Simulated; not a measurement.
**SiGePH (singlet): correlated methods under varied settings**

What do other methods and options give for SiGePH (singlet) at this geometry, and how long do they take?

Program: an electronic-structure code, Gaussian basis. Level of theory: the settings change from run to run. These are calculated values, not measurements.

19 further runs of the same task are left out: 8 that didn't finish, 11 set aside as unsound or not needed. Runs told in other sessions of the task aren't counted.

### Step 1. What is computed

The geometry is a PBE0/def2-TZVP stationary point (not a proven minimum). No spin-orbit coupling is included. The filled d shell of Ge may be among the frozen orbitals whatever the setting's name suggests.

4 atoms, charge 0, spin multiplicity 1.

Atoms are counted from 1 here; the program's logs count them from 0.

Bond lengths: P1–Ge2 2.209 Å, P1–Si3 2.127 Å, P1–H4 1.421 Å, Ge2–Si3 2.572 Å. Angles: Ge2–P1–Si3 72.7°, Ge2–P1–H4 146.5°, Si3–P1–H4 140.8°, P1–Ge2–Si3 52.2°, P1–Si3–Ge2 55.1°.

### Step 2. MP2 on RHF/cc-pVDZ

in.yaml reads:

```yaml
crystal:
  periodic: [false, false, false]
  atoms:
    - {symbol: P, position_ang: [0.000000, 1.038496, 0.938563]}
    - {symbol: Ge, position_ang: [0.000000, -0.075212, -0.969708]}
    - {symbol: Si, position_ang: [0.000000, -1.033791, 1.416756]}
    - {symbol: H, position_ang: [0.000000, 2.313484, 1.566064]}
basis:
  gaussian: {orbitals: cc-pVDZ, fitting: {mean_field: def2-universal-jkfit}}
magnetization: {spin_polarized: false}
correlation: {method: mp2, electrons: all}
```

Command:

```console
$ dft run in.yaml --threads 1 --pin off --events-out ev --progress --plain --max-ram 2393MiB
```

The log of the run:

```text
Functional definition: HF
  name "HF"
  cite "Fock, Z. Phys. 61, 126 (1930) doi:10.1007/BF01340294"
  parent pbe
  exchange = exact_x
  correlation = 0
540 factors; integrals over basis functions are off by at most 3.5e-1 eV
mean field evaluation 1: about -73620.7531 eV, gradient 9.4e0 eV
mean field evaluation 2: about -73621.2571 eV, gradient 3.4e0 eV
mean field evaluation 4: about -73621.3473 eV, gradient 3.7e-1 eV
mean field evaluation 8: about -73621.3497 eV, gradient 1.3e-6 eV
mean field -73621.34970696 eV, -2705.5346993876 hartree, gradient 1.3e-6 eV, S^2 0.000000; 0 other end points of the search recorded, 0 dependent functions left out
reference -73621.34970696 eV, -2705.5346993876 hartree; 31, 31 occupied and 37, 37 virtual orbitals, 540 factors
second order -8.66695825 eV of doubles, -0.00000000 eV of singles
Total energy: -73630.01666521 eV, -2705.8532042285 hartree
```

Wall time 1.3 s (1 thread of Arm Neoverse N1, shared host).

### Step 3. HF/def2-SVP

in.yaml: that of step 2 with these lines changed.

```diff
@@ -8,4 +8,6 @@
 basis:
-  gaussian: {orbitals: cc-pVDZ, fitting: {mean_field: def2-universal-jkfit}}
-magnetization: {spin_polarized: false}
-correlation: {method: mp2, electrons: all}
+  gaussian: {orbitals: def2-SVP}
+magnetization: {spin_polarized: true, initial_magnetization: 0}
+hamiltonian: {xc: hf}
+scf: {lower_state_search: light}
+output: {forces: true, orbitals: {seedname: orbitals}}
```

The command is unchanged.

The log of the run (excerpt; [...] marks lines left out):

```text
Functional definition: HF
  name "HF"
  cite "Fock, Z. Phys. 61, 126 (1930) doi:10.1007/BF01340294"
  parent pbe
[...]
693 factors; integrals over basis functions are off by at most 1.1e-3 eV
[...]
mean field -73609.50556142 eV, -2705.0994350673 hartree, gradient 2.1e-5 eV, S^2 0.000000; 0 other end points of the search recorded, 0 dependent functions left out
[...]
reference -73609.50556142 eV, -2705.0994350673 hartree; 31, 31 occupied and 42, 42 virtual orbitals, 693 factors
Total energy: -73609.50556142 eV, -2705.0994350673 hartree
Atom 0 at     0.000000     1.038496     0.938563 Å, force     0.000000     0.526915     0.271191 eV/Å
Atom 1 at     0.000000    -0.075212    -0.969708 Å, force    -0.000000    -0.072809    -0.088268 eV/Å
Atom 2 at     0.000000    -1.033791     1.416756 Å, force     0.000000    -0.095995    -0.000968 eV/Å
Atom 3 at     0.000000     2.313484     1.566064 Å, force    -0.000000    -0.358111    -0.181955 eV/Å
Dipole moment:     0.000000     0.209486     0.027017 e Å
```

Wall time 7 s (1 thread of Arm Neoverse N1, shared host).

From the report: ⟨S²⟩ of the determinant 0.000 (pure singlet: 0.00).

### Step 4. CCSD on RHF/cc-pVDZ

in.yaml reads:

```yaml
crystal:
  periodic: [false, false, false]
  atoms:
    - {symbol: P, position_ang: [0.000000, 1.038496, 0.938563]}
    - {symbol: Ge, position_ang: [0.000000, -0.075212, -0.969708]}
    - {symbol: Si, position_ang: [0.000000, -1.033791, 1.416756]}
    - {symbol: H, position_ang: [0.000000, 2.313484, 1.566064]}
basis:
  gaussian: {orbitals: cc-pVDZ}
magnetization: {spin_polarized: false}
correlation: {method: ccsd, electrons: outside_noble_gas}
scf: {lower_state_search: off}
```

Launched as before.

The log of the run (excerpt; [...] marks lines left out):

```text
Functional definition: HF
  name "HF"
  cite "Fock, Z. Phys. 61, 126 (1930) doi:10.1007/BF01340294"
  parent pbe
[...]
748 factors; integrals over basis functions are off by at most 1.3e-3 eV
[...]
mean field -73621.35224214 eV, -2705.5347925538 hartree, gradient 1.3e-6 eV, S^2 0.000000; 0 other end points of the search recorded, 0 dependent functions left out
24 core orbitals not correlated: weight in the atoms' cores, before any rotation towards them, 1.000 or more for the frozen orbitals, at most 0.000 for the correlated occupied ones
reference -73621.35224214 eV, -2705.5347925538 hartree; 7, 7 occupied and 37, 37 virtual orbitals, 748 factors
second order -7.53317144 eV of doubles, -0.00000000 eV of singles
cycle   1  -8.04130736 eV  change   -5.1e-1 eV  update   1.0e-1
[...]
cycle  10  -8.45306069 eV  change    6.3e-6 eV  update   8.7e-6
Total energy: -73629.80530283 eV, -2705.8454368043 hartree
Checks for a lower state left out: stability, starts, cluster_reference, orbital_swaps, neighbouring_geometries, increment
```

Run time: 2 s. Hardware: 1 thread of Arm Neoverse N1, shared host.

From the report: correlation -8.4531 eV; T1 0.021; largest double amplitude 0.09.

### Step 5. MP2 on UHF/cc-pVDZ

in.yaml: that of step 4 with these lines changed.

```diff
@@ -9,4 +9,4 @@
   gaussian: {orbitals: cc-pVDZ}
-magnetization: {spin_polarized: false}
-correlation: {method: ccsd, electrons: outside_noble_gas}
-scf: {lower_state_search: off}
+magnetization: {spin_polarized: true, initial_magnetization: 0}
+correlation: {method: mp2, electrons: outside_noble_gas}
+accuracy: high
```

Same command.

The log of the run (excerpt; [...] marks lines left out):

```text
Functional definition: HF
  name "HF"
  cite "Fock, Z. Phys. 61, 126 (1930) doi:10.1007/BF01340294"
  parent pbe
[...]
1429 factors; integrals over basis functions are off by at most 4.4e-9 eV
[...]
mean field -73621.35236042 eV, -2705.5347969004 hartree, gradient 2.7e-8 eV, S^2 0.000000; 6 other end points of the search recorded, 0 dependent functions left out
24 core orbitals not correlated: weight in the atoms' cores, before any rotation towards them, 1.000 or more for the frozen orbitals, at most 0.000 for the correlated occupied ones
reference -73621.35236042 eV, -2705.5347969004 hartree; 7, 7 occupied and 37, 37 virtual orbitals, 1429 factors
second order -7.53321785 eV of doubles, -0.00000000 eV of singles
Total energy: -73628.88557827 eV, -2705.8116375503 hartree
```

Run time: 11 s. Hardware: 1 thread of Arm Neoverse N1, shared host.

From the report: ⟨S²⟩ of the determinant 0.000 (pure singlet: 0.00).

### Step 6. BCCD/cc-pVDZ

in.yaml: that of step 5 with these lines changed.

```diff
@@ -9,4 +9,7 @@
   gaussian: {orbitals: cc-pVDZ}
-magnetization: {spin_polarized: true, initial_magnetization: 0}
-correlation: {method: mp2, electrons: outside_noble_gas}
+magnetization: {spin_polarized: false}
+hamiltonian: {xc: {name: B3LYP}}
+correlation: {method: bccd, electrons: outside_noble_gas, diis_vectors: 2}
 accuracy: high
+scf: {lower_state_search: off}
+output: {forces: true}
```

The command is unchanged.

The log of the run (excerpt; [...] marks lines left out):

```text
Functional definition: B3LYP
  name "B3LYP"
  cite "Stephens, Devlin, Chabalowski & Frisch, J. Phys. Chem. 98, 11623 (1994) doi:10.1021/j100096a001"
  cite "Becke, Phys. Rev. A 38, 3098 (1988) doi:10.1103/PhysRevA.38.3098"
  cite "Lee, Yang & Parr, Phys. Rev. B 37, 785 (1988) doi:10.1103/PhysRevB.37.785"
  cite "Vosko, Wilk & Nusair, Can. J. Phys. 58, 1200 (1980) doi:10.1139/p80-159"
[...]
1429 factors; integrals over basis functions are off by at most 4.4e-9 eV
[...]
mean field -73700.82804970 eV, -2708.4554746111 hartree, gradient 8.0e-8 eV, S^2 0.000000; 0 other end points of the search recorded, 0 dependent functions left out
24 core orbitals not correlated: weight in the atoms' cores, before any rotation towards them, 0.999 or more for the frozen orbitals, at most 0.000 for the correlated occupied ones
reference -73620.67766045 eV, -2705.5100021341 hartree; 7, 7 occupied and 37, 37 virtual orbitals, 1429 factors
second order -8.04960126 eV of doubles, -0.29719129 eV of singles
cycle   1  -8.44857406 eV  change   -1.1e-1 eV  update   1.0e-1
[...]
cycle  29  -8.83691316 eV  change  -5.6e-11 eV  update   1.1e-9
[...]
Total energy: -73629.51457361 eV, -2705.8347527028 hartree
Atom 0 at     0.000000     1.038496     0.938563 Å, force     0.000000     0.879113     0.320672 eV/Å
Atom 1 at     0.000000    -0.075212    -0.969708 Å, force    -0.000000    -0.199386    -0.692363 eV/Å
Atom 2 at     0.000000    -1.033791     1.416756 Å, force    -0.000000    -0.737589     0.352797 eV/Å
Atom 3 at     0.000000     2.313484     1.566064 Å, force     0.000000     0.057863     0.018893 eV/Å
Dipole moment:    -0.000000     0.195764     0.010799 e Å
Checks for a lower state left out: starts, cluster_reference, orbital_swaps, neighbouring_geometries, increment
```

It took 45 s on 1 thread of Arm Neoverse N1, shared host.

From the report: correlation -8.8369 eV; largest double amplitude 0.09.

### Step 7. The runs in one table

Where basis and cores are those of an earlier RCCSDT(Q)/cc-pVDZ run (-73630.3471 eV), and the records show the same count of frozen orbitals and kind of state, the miss against it is given; a blank cell means that this couldn't be shown.

| level | correlated | functions | energy (eV) | from RCCSDT(Q) (meV) | time |
| --- | --- | --- | --- | --- | --- |
| MP2 on RHF/cc-pVDZ | all | 68 | -73630.0167 |  | 1.3 s |
| HF/def2-SVP |  | 73 | -73609.5056 |  | 7 s |
| CCSD on RHF/cc-pVDZ | outside noble gas | 68 | -73629.8053 | 541.8 | 2 s |
| MP2 on UHF/cc-pVDZ | outside noble gas | 68 | -73628.8856 | 1461.5 | 11 s |
| BCCD/cc-pVDZ (on B3LYP orbitals) | outside noble gas | 68 | -73629.5146 | 832.5 | 45 s |

### Step 8. Results

| quantity | value |
| --- | --- |
| runs | 5 |
| quickest | MP2 on RHF/cc-pVDZ, 1.3 s |
| slowest | BCCD/cc-pVDZ (on B3LYP orbitals), 45 s |

**Reading.** Total energies in different bases, with other cores or another treatment of relativity can't be set against each other. «valence» and «outside noble gas» are the program's key words; the logs give how many orbitals each freezes, and for Ga to Kr the 3d shell needn't follow the word's plain sense. BCCD/cc-pVDZ (on B3LYP orbitals) took 34 times as long as MP2 on RHF/cc-pVDZ; the jobs differ in more than the method. Among the correlated runs with a miss given, it spans +542 to +1462 meV. Cores frozen from Kohn-Sham orbitals shift the total energy.
